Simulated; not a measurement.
# YAlPt: a trial structure relaxed, part 2 of 3

Aim: relax YAlPt from this start, structure listed in a database for this formula (Pnma, No. 62), and see where it ends.

DFT PBE, scalar-relativistic, plane waves, PAW. The steps go on from the part before.

### Step 3. Relaxing cell and atoms

Input file input.yaml:

```yaml
crystal:
  lattice:
    - [6.92693092, 0.0, 0.0]
    - [0.0, 4.41219268, 0.0]
    - [0.0, 0.0, 7.69669675]
  atoms:
    - { symbol: "Y", position: [0.02565486, 0.25, 0.68330774] }
    - { symbol: "Y", position: [0.52565486, 0.25, 0.81669226] }
    - { symbol: "Y", position: [0.97434514, 0.75, 0.31669226] }
    - { symbol: "Y", position: [0.47434514, 0.75, 0.18330774] }
    - { symbol: Al, position: [0.14696234, 0.25, 0.06568916] }
    - { symbol: Al, position: [0.64696234, 0.25, 0.43431084] }
    - { symbol: Al, position: [0.85303766, 0.75, 0.93431084] }
    - { symbol: Al, position: [0.35303766, 0.75, 0.56568916] }
    - { symbol: Pt, position: [0.27590116, 0.25, 0.38572469] }
    - { symbol: Pt, position: [0.77590116, 0.25, 0.11427531] }
    - { symbol: Pt, position: [0.72409884, 0.75, 0.61427531] }
    - { symbol: Pt, position: [0.22409884, 0.75, 0.88572469] }
basis:
  ecutwfc: 420
kpoints:
  mp_grid: { grid: [6, 8, 6] }
hamiltonian:
  xc: pbe
scf:
  occupations: { method: gaussian, width: 0.1 }
output:
  forces: true
  stress: true
  eigenvalues: true
relax:
  adjacent_minimum: "off"
  f_tol: 0.01
  max_steps: 80
  cell: { stress_tol: 0.05 }
```

On the command line:

```sh
dft run input.yaml --threads 1 --pin off --max-ram 2560MiB --backend cpu --events-out ev --progress --plain --runs-dir out
```

The log of the run:

```text
Warning: RAYON_NUM_THREADS=1 ignored (pool sized by the plan → 1); use --threads N
Engine: dft, x86_64-unknown-linux-gnu
Pseudopotentials: kind: paw
Pseudopotential: Y, paw, valence charge 11, recommended cutoff 420 eV (normal), Y.paw
Pseudopotential: Al, paw, valence charge 3, recommended cutoff 420 eV (normal), Al.paw
Pseudopotential: Pt, paw, valence charge 18, recommended cutoff 420 eV (normal), Pt.paw
Functional definition: PBE
  parameter kappa = 0.804
  parameter beta = 0.06672455060314922
  exchange = pbe_x(kappa = kappa, mu = beta*pi^2/3)
  correlation = pbe_c(beta = beta)
Crystal: 12 atoms, lattice volume = 235.234 Å³
Basis set: ecut = 420 eV, 4625 PW (Γ), exchange–correlation on 96×60×108 points (8 copies of the dense FFT grid, shifted against one another)
Bands: 77, of which v1, the nominal top of the filled ones, is band 64 counted from 1 (63 counted from 0)
Symmetry: 8 space group operations
Space group: Pnma (ITA 62), of the structure as read, at distance tolerance 6.2e-5 Å
k-points: 80 of 288
Non-local potential: Y, projectors of the file, l = 0: 3, l = 1: 2, l = 2: 2, l = 3: 1
Non-local potential: Al, projectors of the file, l = 0: 2, l = 1: 2, l = 2: 1
Non-local potential: Pt, projectors of the file, l = 0: 3, l = 1: 2, l = 2: 2, l = 3: 1
PAW form: soft (Blöchl's): semilocal exchange-correlation on the pseudo side does not see the compensation charge
PAW one-centre angular grid: Y, 590 points (default); XC on 64 Gauss nodes
PAW one-centre angular grid: Al, 110 points (default); XC on 64 Gauss nodes
PAW one-centre angular grid: Pt, 590 points (default); XC on 64 Gauss nodes
Initial density: superposition of atomic densities (neutral atoms: chi_scale 0, normalization atom), corrected by the library's trained network
Initial wavefunctions: pseudopotential atomic-orbital guess
Functional: x = pbe(κ = 0.804, μ = 0.2195149727645171), c = pbe(β = 0.06672455060314922)
SCF iter   1: F=—  HF=-67650.629111 eV  |F-HF|=—  |Δ(HF+E_count)|=         —  Δρ=2.59e-3  dr2=2.25e-2  ethr=1.77e-3  ⟨swp⟩=6.0  Hψ=22309  notcnv=0
preconditioner: auto → Kerker (q_TF=auto, 2.465 Å⁻¹)  [metal: Δε(μ)=0.032 eV  Ē_g=5.459 eV  σ=0.100 eV  W_gap=0.18  n_scr=68 (ndim 8)  ℏωp=19.4 eV  f_vac=0.000  D(μ)=5.98/eV (n_scr^D=38)]
SCF iter   2: F=—  HF=-67650.630837 eV  |F-HF|=—  |Δ(HF+E_count)|=   1.73e-3  Δρ=1.57e-3  dr2=1.07e-2  ethr=1.76e-5  ⟨swp⟩=2.0  Hψ=9301  notcnv=0
SCF iter   3: F=—  HF=-67650.629355 eV  |F-HF|=—  |Δ(HF+E_count)|=   1.48e-3  Δρ=6.59e-4  dr2=1.59e-3  ethr=8.39e-6  ⟨swp⟩=2.0  Hψ=8284  notcnv=0
SCF iter   4: F=—  HF=-67650.629079 eV  |F-HF|=—  |Δ(HF+E_count)|=   2.76e-4  Δρ=2.28e-4  dr2=9.17e-5  ethr=1.24e-6  ⟨swp⟩=2.0  Hψ=7706  notcnv=0
SCF iter   5: F=—  HF=-67650.629252 eV  |F-HF|=—  |Δ(HF+E_count)|=   1.73e-4  Δρ=5.08e-5  dr2=1.37e-5  ethr=7.16e-8  ⟨swp⟩=2.1  Hψ=8607  notcnv=0
SCF iter   6: F=—  HF=-67650.629249 eV  |F-HF|=—  |Δ(HF+E_count)|=   2.32e-6  Δρ=1.36e-5  dr2=4.55e-7  ethr=1.07e-8  ⟨swp⟩=2.0  Hψ=8288  notcnv=0
SCF iter   7: F=-67650.629250 eV  HF=-67650.629250 eV  |F-HF|=4.37e-9  |Δ(HF+E_count)|=   5.29e-8  Δρ=3.40e-6  dr2=2.53e-8  ethr=7.81e-11  ⟨swp⟩=9.1  Hψ=24287  notcnv=0
SCF 1 converged in 7 iterations: F = -67650.629250 eV  dr2 = 2.53e-8
relax step   1: F+E_penalty+E_count = -67650.62924954 eV  Δ(F+E_penalty+E_count) = +0.000e0 eV  max|allowed force component| = 6.314e-2 eV/Å  Δτ_max = 0.0000 Å  P = +1.530 GPa  Ω = 235.234 Å³  (7 SCF iters, dr2 threshold 1.00e-7 eV, accepted)
Crystal: 12 atoms, lattice volume = 241.811 Å³
Basis set: ecut = 420 eV, 4711 PW (Γ), exchange–correlation on 96×60×108 points (8 copies of the dense FFT grid, shifted against one another)
Initial density: handed on by an earlier stage of this run
Initial wavefunctions: those handed on with the density
iter 1 solved again at ethr=8.88e-5 eV; its pass at ethr=3.10e-3 eV (dr2=1.14e-1 eV) is discarded
SCF iter   1: F=—  HF=-67650.650493 eV  |F-HF|=—  |Δ(HF+E_count)|=         —  Δρ=5.19e-3  dr2=1.22e-1  ethr=8.88e-5  ⟨swp⟩=1.0  Hψ=27364  notcnv=0
preconditioner: auto → Kerker (q_TF=auto, 2.454 Å⁻¹)  [metal: Δε(μ)=0.013 eV  Ē_g=5.388 eV  σ=0.100 eV  W_gap=0.07  n_scr=68 (ndim 8)  ℏωp=19.1 eV  f_vac=0.000  D(μ)=6.12/eV (n_scr^D=38)]
SCF iter   2: F=—  HF=-67650.627450 eV  |F-HF|=—  |Δ(HF+E_count)|=   2.30e-2  Δρ=1.82e-3  dr2=6.96e-3  ethr=8.88e-5  ⟨swp⟩=2.0  Hψ=8081  notcnv=0
SCF iter   3: F=—  HF=-67650.626283 eV  |F-HF|=—  |Δ(HF+E_count)|=   1.17e-3  Δρ=9.49e-4  dr2=2.03e-3  ethr=5.44e-6  ⟨swp⟩=1.6  Hψ=6695  notcnv=0
SCF iter   4: F=—  HF=-67650.625807 eV  |F-HF|=—  |Δ(HF+E_count)|=   4.76e-4  Δρ=1.26e-4  dr2=6.02e-5  ethr=1.59e-6  ⟨swp⟩=2.3  Hψ=9238  notcnv=0
SCF iter   5: F=—  HF=-67650.625917 eV  |F-HF|=—  |Δ(HF+E_count)|=   1.10e-4  Δρ=2.92e-5  dr2=3.21e-6  ethr=4.70e-8  ⟨swp⟩=2.0  Hψ=8736  notcnv=0
SCF iter   6: F=-67650.625917 eV  HF=-67650.625917 eV  |F-HF|=5.74e-8  |Δ(HF+E_count)|=   3.61e-7  Δρ=6.30e-6  dr2=1.52e-7  ethr=9.37e-10  ⟨swp⟩=7.0  Hψ=23764  notcnv=0
SCF 2 converged in 6 iterations: F = -67650.625917 eV  dr2 = 1.52e-7
relax step   2: F+E_penalty+E_count = -67650.62591657 eV  Δ(F+E_penalty+E_count) = +3.333e-3 eV  max|allowed force component| = 3.794e-2 eV/Å  Δτ_max = 0.0198 Å  P = -1.602 GPa  Ω = 241.811 Å³  energy of the carried Pulay correction = -1.577e-3 eV  (6 SCF iters, dr2 threshold 1.20e-6 eV, rejected (line search))
Crystal: 12 atoms, lattice volume = 238.034 Å³
Basis set: ecut = 420 eV, 4653 PW (Γ), exchange–correlation on 96×60×108 points (8 copies of the dense FFT grid, shifted against one another)
iter 1 solved again at ethr=3.30e-5 eV; its pass at ethr=3.10e-3 eV (dr2=4.22e-2 eV) is discarded
SCF iter   1: F=—  HF=-67650.653778 eV  |F-HF|=—  |Δ(HF+E_count)|=         —  Δρ=3.08e-3  dr2=4.12e-2  ethr=3.30e-5  ⟨swp⟩=1.1  Hψ=26943  notcnv=0
preconditioner: auto → Kerker (q_TF=auto, 2.460 Å⁻¹)  [metal: Δε(μ)=0.022 eV  Ē_g=5.362 eV  σ=0.100 eV  W_gap=0.12  n_scr=68 (ndim 8)  ℏωp=19.3 eV  f_vac=0.000  D(μ)=6.12/eV (n_scr^D=42)]
SCF iter   2: F=—  HF=-67650.646023 eV  |F-HF|=—  |Δ(HF+E_count)|=   7.75e-3  Δρ=1.10e-3  dr2=2.47e-3  ethr=3.22e-5  ⟨swp⟩=2.0  Hψ=7958  notcnv=0
SCF iter   3: F=—  HF=-67650.645584 eV  |F-HF|=—  |Δ(HF+E_count)|=   4.39e-4  Δρ=5.62e-4  dr2=6.81e-4  ethr=1.93e-6  ⟨swp⟩=2.2  Hψ=8381  notcnv=0
SCF iter   4: F=—  HF=-67650.645424 eV  |F-HF|=—  |Δ(HF+E_count)|=   1.60e-4  Δρ=7.51e-5  dr2=2.06e-5  ethr=5.32e-7  ⟨swp⟩=2.0  Hψ=8764  notcnv=0
SCF iter   5: F=—  HF=-67650.645284 eV  |F-HF|=—  |Δ(HF+E_count)|=   1.41e-4  Δρ=1.76e-5  dr2=1.11e-6  ethr=1.61e-8  ⟨swp⟩=2.0  Hψ=8737  notcnv=0
SCF iter   6: F=—  HF=-67650.645565 eV  |F-HF|=—  |Δ(HF+E_count)|=   2.82e-4  Δρ=3.42e-6  dr2=4.06e-8  ethr=8.69e-10  ⟨swp⟩=2.0  Hψ=8568  notcnv=0
SCF iter   7: F=—  HF=-67650.645565 eV  |F-HF|=—  |Δ(HF+E_count)|=   2.01e-9  Δρ=1.08e-6  dr2=4.13e-9  ethr=3.17e-11  ⟨swp⟩=2.0  Hψ=8744  notcnv=0
SCF iter   8: F=—  HF=-67650.645565 eV  |F-HF|=—  |Δ(HF+E_count)|=  3.06e-10  Δρ=3.02e-7  dr2=2.59e-10  ethr=3.23e-12  ⟨swp⟩=2.0  Hψ=8265  notcnv=0
SCF iter   9: F=-67650.645565 eV  HF=-67650.645565 eV  |F-HF|=1.46e-11  |Δ(HF+E_count)|=  1.46e-11  Δρ=4.86e-8  dr2=7.46e-12  ethr=1.00e-12  ⟨swp⟩=4.5  Hψ=19842  notcnv=0
SCF 3 converged in 9 iterations: F = -67650.645565 eV  dr2 = 7.46e-12
relax step   3: F+E_penalty+E_count = -67650.64556530 eV  Δ(F+E_penalty+E_count) = -1.632e-2 eV  max|allowed force component| = 2.171e-2 eV/Å  Δτ_max = 0.0085 Å  P = +0.128 GPa  Ω = 238.034 Å³  energy of the carried Pulay correction = -6.769e-4 eV  (9 SCF iters, accepted)
[... 11 lines left out ...]
relax step   4: F+E_penalty+E_count = -67650.64614030 eV  Δ(F+E_penalty+E_count) = -5.750e-4 eV  max|allowed force component| = 1.153e-2 eV/Å  Δτ_max = 0.0086 Å  P = +0.029 GPa  Ω = 238.210 Å³  energy of the carried Pulay correction = -7.192e-4 eV  (6 SCF iters, dr2 threshold 1.09e-7 eV, accepted)
[... 9 lines left out ...]
relax step   5: F+E_penalty+E_count = -67650.64632300 eV  Δ(F+E_penalty+E_count) = -1.827e-4 eV  max|allowed force component| = 4.020e-3 eV/Å  Δτ_max = 0.0031 Å  P = +0.000 GPa  Ω = 238.261 Å³  energy of the carried Pulay correction = -7.313e-4 eV  (5 SCF iters, dr2 threshold 2.07e-8 eV, accepted)
Initial wavefunctions: pseudopotential atomic-orbital guess (no wavefunctions were taken with the density)
iter 1 solved again at ethr=4.00e-7 eV; its pass at ethr=3.10e-3 eV (dr2=5.12e-4 eV) is discarded
SCF iter   1: F=—  HF=-67650.646957 eV  |F-HF|=—  |Δ(HF+E_count)|=         —  Δρ=4.45e-5  dr2=2.79e-7  ethr=4.00e-7  ⟨swp⟩=3.0  Hψ=36583  notcnv=0
eigensolver tolerance schedule: the retry pair's looser diagonalisation over-reported the residual by 1833.94 of it (diagonalisation noise at 0.31 of the residual, at the tolerance the schedule requests for it); recorded, not acted on — ethr = c·dr2/N_el stays at c = 1.0e-1
preconditioner: auto → Kerker (q_TF=auto, 2.460 Å⁻¹)  [metal: Δε(μ)=0.027 eV  Ē_g=5.393 eV  σ=0.100 eV  W_gap=0.15  n_scr=68 (ndim 8)  ℏωp=19.2 eV  f_vac=0.000  D(μ)=6.13/eV (n_scr^D=42)]
SCF iter   2: F=—  HF=-67650.647087 eV  |F-HF|=—  |Δ(HF+E_count)|=   1.30e-4  Δρ=2.27e-5  dr2=7.83e-8  ethr=2.18e-10  ⟨swp⟩=2.9  Hψ=14236  notcnv=0
SCF iter   3: F=—  HF=-67650.647091 eV  |F-HF|=—  |Δ(HF+E_count)|=   4.00e-6  Δρ=3.92e-6  dr2=1.08e-8  ethr=6.12e-11  ⟨swp⟩=2.0  Hψ=11220  notcnv=0
SCF iter   4: F=—  HF=-67650.647091 eV  |F-HF|=—  |Δ(HF+E_count)|=   1.04e-7  Δρ=4.69e-7  dr2=6.58e-10  ethr=8.41e-12  ⟨swp⟩=2.2  Hψ=9081  notcnv=0
SCF iter   5: F=—  HF=-67650.647091 eV  |F-HF|=—  |Δ(HF+E_count)|=    0.00e0  Δρ=2.19e-7  dr2=2.06e-10  ethr=1.00e-12  ⟨swp⟩=5.3  Hψ=21470  notcnv=0
SCF iter   6: F=-67650.647091 eV  HF=-67650.647091 eV  |F-HF|=0.00e0  |Δ(HF+E_count)|=    0.00e0  Δρ=5.43e-8  dr2=1.01e-11  ethr=1.00e-12  ⟨swp⟩=4.0  Hψ=18219  notcnv=0
SCF 6 converged in 6 iterations: F = -67650.647091 eV  dr2 = 1.01e-11
relax step   6: F+E_penalty+E_count = -67650.64709070 eV  Δ(F+E_penalty+E_count) = -7.677e-4 eV  max|allowed force component| = 3.950e-3 eV/Å  Δτ_max = 0.0000 Å  P = +0.002 GPa  Ω = 238.261 Å³  stress off target by 2.55e-2 GPa  SCF on the basis re-selected at this cell (its energy is not comparable with the rows above)  (6 SCF iters)
basis re-selected at this cell: Δ(F+E_penalty+E_count) = -7.677e-4 eV, ΔP = +0.001 GPa vs the last step (what re-selecting the basis moved, of the pressure what is left beyond the Pulay correction that the steps carried, after the strain that the cell walked since its last selection, with what the two solves' SCF thresholds leave and, on support functions, any second-order correction that the steps lacked; it is no measure of the basis error at this ecutwfc). This SCF's stress stands 2.55e-2 GPa from its target on what of the cell is left free (relax.cell.stress_tol is 5.00e-2 GPa) and its largest allowed force component is 3.95e-3 eV/Å (relax.f_tol is 1.00e-2 eV/Å): within both
SCF converged after 6 iterations
Free energy (F): -67650.647091 eV
Harris-Foulkes:  -67650.647091 eV  (|F-HF|=0.00e0)
Internal energy: -67650.616422 eV  (E = F + TS)
E sigma→0 (E₀):  -67650.631756 eV
Entropy (-TS):   -0.030669 eV (-2.556 meV/atom)
Fermi energy:    13.384147 eV
--- Per-component energies (eV) ---
  E_band       = -1459.207115
  E_kinetic    = 3871.758625
  E_local      = -11800.310704  (includes V_loc(G=0)·N_el)
  E_nonlocal   = 1031.082588
  E_hartree    = 4479.430397
  E_xc         = -1908.682467
  E_vxc        = -2135.602326  (∫ρ·V_xc dr)
  E_paw        = -50986.714215  (= ΣΔE_a)
  E_vpaw       = -1384.996753  (= ΣTr[D̂ρ^β])
  E_aug_tail   = 0.000775  (compensation charges beyond the density's cutoff)
  E_ewald      = -12337.181423
  E_smearing   = -0.030669  (= −TS)
  E_closure    = 0.000000  (closes the sum)
  Σ components = -67650.647091   (vs F -67650.647091, Δ=0.00e0)
--- Forces (eV/Å), atoms counted from 1 ---
  atom   1  Y      0.00032828    -0.00000000     0.00394982
  atom   2  Y      0.00032828    -0.00000000    -0.00394982
  atom   3  Y     -0.00032828     0.00000000    -0.00394982
  atom   4  Y     -0.00032828     0.00000000     0.00394982
  atom   5  Al     0.00228308     0.00000000     0.00142549
  atom   6  Al     0.00228308     0.00000000    -0.00142549
  atom   7  Al    -0.00228308    -0.00000000    -0.00142549
  atom   8  Al    -0.00228308    -0.00000000     0.00142549
  atom   9  Pt     0.00118115     0.00000000    -0.00211098
  atom  10  Pt     0.00118115     0.00000000     0.00211098
  atom  11  Pt    -0.00118115    -0.00000000     0.00211098
  atom  12  Pt    -0.00118115    -0.00000000    -0.00211098
  max |Σ_I F_I| component: 2.17e-18 eV/Å
--- Stress (GPa, compression-positive) ---
        0.016817      -0.000000      -0.000000
       -0.000000      -0.025465      -0.000000
       -0.000000      -0.000000       0.013474
  P = ⅓ Tr σ = 0.0016 GPa (0.016 kbar)
--- Band table (eV; the first three rows and the last of 80) ---
  k-point 0: bands = ["-85.2801", "-85.2801", "-85.2801", "-85.2800", "-39.5080", "-39.5078", "-39.5074", "-39.5068", "-39.4927", "-39.4917", "-39.4911", "-39.4906", "-39.4713", "-39.4710", "-39.4708", "-39.4708", "-29.1774", "-29.1566", "-29.1554", "-29.1376", "-9.3607", "-9.3567", "-9.3338", "-9.3099", "-9.2149", "-9.1909", "-9.1862", "-9.1747", "-9.1314", "-9.1011", "-9.0624", "-9.0467", "4.6451", "6.3553", "7.2615", "7.5185", "7.9948", "8.7611", "8.8679", "8.9575", "9.2452", "9.3154", "9.3204", "9.3917", "9.4131", "9.4808", "9.5890", "9.6336", "9.7428", "9.8051", "9.9182", "9.9379", "10.0115", "10.0181", "10.0486", "10.2946", "10.4660", "10.6839", "11.4368", "12.2884", "12.5800", "12.8351", "12.9212", "13.1870", "14.5020", "14.5630", "14.5797", "14.6976", "14.9455", "15.1465", "15.3511", "15.6555", "15.7230", "15.9209", "16.2243", "16.2814", "16.4191"]
  k-point 1: bands = ["-85.2801", "-85.2801", "-85.2801", "-85.2800", "-39.5080", "-39.5077", "-39.5075", "-39.5069", "-39.4926", "-39.4918", "-39.4910", "-39.4906", "-39.4713", "-39.4710", "-39.4708", "-39.4708", "-29.1766", "-29.1612", "-29.1510", "-29.1382", "-9.3577", "-9.3542", "-9.3341", "-9.3137", "-9.2137", "-9.1931", "-9.1859", "-9.1764", "-9.1289", "-9.1028", "-9.0616", "-9.0478", "4.7256", "6.1621", "7.2865", "7.5563", "8.0738", "8.8002", "8.8048", "9.0019", "9.2137", "9.2237", "9.3219", "9.4147", "9.4190", "9.4275", "9.4787", "9.5949", "9.6590", "9.8738", "9.9401", "9.9708", "10.0395", "10.0527", "10.1299", "10.2126", "10.2575", "11.1852", "11.6176", "11.9767", "12.7310", "12.9008", "12.9498", "13.2710", "14.3597", "14.5041", "14.5599", "14.7036", "14.9152", "14.9382", "15.3662", "15.4812", "15.6013", "15.8670", "15.9543", "16.4683", "16.7575"]
  k-point 2: bands = ["-85.2801", "-85.2801", "-85.2800", "-85.2800", "-39.5079", "-39.5076", "-39.5076", "-39.5071", "-39.4925", "-39.4920", "-39.4909", "-39.4906", "-39.4712", "-39.4711", "-39.4708", "-39.4708", "-29.1743", "-29.1663", "-29.1465", "-29.1399", "-9.3501", "-9.3468", "-9.3361", "-9.3235", "-9.2100", "-9.1984", "-9.1851", "-9.1802", "-9.1224", "-9.1076", "-9.0590", "-9.0509", "4.9589", "5.7517", "7.3573", "7.5435", "8.2927", "8.6999", "8.9135", "9.0039", "9.0347", "9.2285", "9.2623", "9.3547", "9.3889", "9.4091", "9.4688", "9.5211", "9.6514", "9.8122", "9.8547", "9.8861", "10.0896", "10.0981", "10.1092", "10.1723", "10.5583", "11.5123", "11.8222", "12.1963", "12.6807", "13.0174", "13.0224", "13.5287", "14.0357", "14.3414", "14.4468", "14.4625", "14.5044", "14.8682", "15.2306", "15.3943", "15.5068", "15.5577", "16.1092", "16.7379", "16.7793"]
  k-point 79: bands = ["-85.2801", "-85.2801", "-85.2801", "-85.2801", "-39.5075", "-39.5075", "-39.5075", "-39.5075", "-39.4914", "-39.4914", "-39.4914", "-39.4914", "-39.4716", "-39.4716", "-39.4716", "-39.4716", "-29.1554", "-29.1554", "-29.1554", "-29.1554", "-9.3238", "-9.3238", "-9.3238", "-9.3238", "-9.1948", "-9.1948", "-9.1948", "-9.1948", "-9.1321", "-9.1321", "-9.1321", "-9.1321", "6.8790", "6.8790", "6.8790", "6.8790", "8.5994", "8.5994", "8.5994", "8.5994", "9.4999", "9.4999", "9.4999", "9.4999", "9.7651", "9.7651", "9.7651", "9.7651", "9.9586", "9.9586", "9.9586", "9.9586", "10.1064", "10.1064", "10.1064", "10.1064", "10.6271", "10.6271", "10.6271", "10.6271", "12.4594", "12.4594", "12.4594", "12.4594", "13.8639", "13.8639", "13.8639", "13.8639", "14.7734", "14.7734", "14.7734", "14.7734", "16.3045", "16.3045", "16.3045", "16.3045", "17.0189"]
--- Relaxed structure (5 steps of the walk, 4 accepted, 1 SCFs on fresh bases) ---
  F+E_penalty+E_count = -67650.64709070 eV   max|allowed force component| = 3.950e-3 eV/Å   (the final SCF, on the basis selected at the relaxed cell)
  cell:  # Å, volume = 238.2609 Å³
    - [6.941339902385558, 3.241699101167721e-34, 3.241905079052445e-34]
    - [2.064839567497058e-34, 4.4306156137447505, 6.882798558323528e-35]
    - [3.0018988173924697e-34, 1.2006459630578367e-34, 7.747210842435648]
  atoms:
    - { symbol: Y, position: [0.02538085763032213, 0.25, 0.6838875085249112] }
    - { symbol: Y, position: [0.5253808576303222, 0.25, 0.8161124914750887] }
    - { symbol: Y, position: [0.9746191423696781, 0.7500000000000001, 0.31611249147508885] }
    - { symbol: Y, position: [0.4746191423696778, 0.7500000000000001, 0.18388750852491115] }
    - { symbol: Al, position: [0.1488763925600933, 0.25, 0.0664870417576605] }
    - { symbol: Al, position: [0.6488763925600933, 0.25, 0.43351295824233954] }
    - { symbol: Al, position: [0.8511236074399066, 0.7500000000000001, 0.9335129582423395] }
    - { symbol: Al, position: [0.35112360743990667, 0.7500000000000001, 0.5664870417576605] }
    - { symbol: Pt, position: [0.27553333673611297, 0.25, 0.3876956742856585] }
    - { symbol: Pt, position: [0.775533336736113, 0.25, 0.11230432571434151] }
    - { symbol: Pt, position: [0.7244666632638869, 0.7500000000000001, 0.6123043257143416] }
    - { symbol: Pt, position: [0.22446666326388695, 0.7500000000000001, 0.8876956742856584] }
```

Wall time 4.8 min (1 thread of Intel Xeon 6975P-C (Granite Rapids), shared host); peak memory 1.2 GiB.

Step by step:

```
step  E - E(step 1) (eV/cell)  largest force component (eV/Å)  pressure (GPa)  volume (Å³)
   1                   0.0000                          0.0631            1.53       235.23
   2                   0.0033                          0.0379           -1.60       241.81
   3                  -0.0163                          0.0217            0.13       238.03
   4                  -0.0169                          0.0115            0.03       238.21
   5                  -0.0171                          0.0040            0.00       238.26
   6                  -0.0178                          0.0040            0.00       238.26
```

Step 1 is the start. Step 6 repeats the geometry before it on a plane-wave basis chosen anew for that cell, so its energy need not be comparable with the rows above. Step 2 was tried and not accepted.

|  | before | after | change |
| --- | --- | --- | --- |
| a (Å) | 6.927 | 6.941 | +0.2 % |
| b (Å) | 4.412 | 4.431 | +0.4 % |
| c (Å) | 7.697 | 7.747 | +0.7 % |
| volume (Å³/atom) | 19.60 | 19.86 | +1.3 % |
| shortest distance (Å) | 2.597 | 2.616 | +0.7 % |
| space group (0.01 Å) | Pnma | Pnma | same |

Forces and stress were held to the start's 8 operations: a distortion of lower symmetry was not tested.

[end of part 2 of 3]
